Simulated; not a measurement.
# O⁺ in [He] 2s2 2p3: an all-electron calculation

What are the levels of the oxygen ion O+, how large are its shells, and how does its energy divide?

Program: a radial shooting solver on a logarithmic mesh, Libxc functionals. Level of theory: non-relativistic Kohn-Sham, exchange-only PBE, spin-unpolarised, spherical densities, point nucleus. These are calculated values, not measurements, unless marked.

## 1. The atom as given

| Item | Value |
| --- | --- |
| element | oxygen (Z = 8) |
| charge | +1 |
| electrons | 7 |
| configuration | [He] 2s2 2p3 |

Outer shells as boxes (Hund's rule):

O⁺
```
[He] core
2s [↑↓]
2p [↑ ][↑ ][↑ ]
```

## 2. Self-consistent calculation

The run's settings:

```text
Z 8
configuration [He] 2s2 2p3 3s0 3p0 3d0
relativity non-relativistic
functional pbe,
spin unpolarised
nucleus point
```

Q: Predict the outcome of this run.

As calculated:

| quantity | value |
| --- | --- |
| total energy | -74.13104 hartree |
| exchange-correlation share of it | 10.26 % |
| −T/E | 1.0000 |
| highest occupied level | 2p, -23.473 eV |
| most extended occupied level | 2p, <r> = 1.12 bohr |
| radius at density 0.001 e/bohr³ | 2.90 bohr |
| maxima of the radial density | 2 |
| ionisation energy, NIST | 35.121 (exp.) eV |

What this shows: The radial density shows 2 maxima for 2 occupied principal shells. The ratio −T/E is 1.0000; for a non-relativistic Coulomb system it is 1 up to the kinetic part of correlation. The top level binds by 23.473 eV, 67 % of the NIST ionisation energy of 35.121 eV; the potential of a semilocal functional falls off too fast, so its top eigenvalue is too shallow. Spin polarisation and multiplet splitting are left out.

**Sources of the measured values.**

NIST reports: ionisation energy of O⁺ 35.1211 eV.

Time and hardware: the run behind this took 0.04 s of wall time on one thread (processor not recorded).
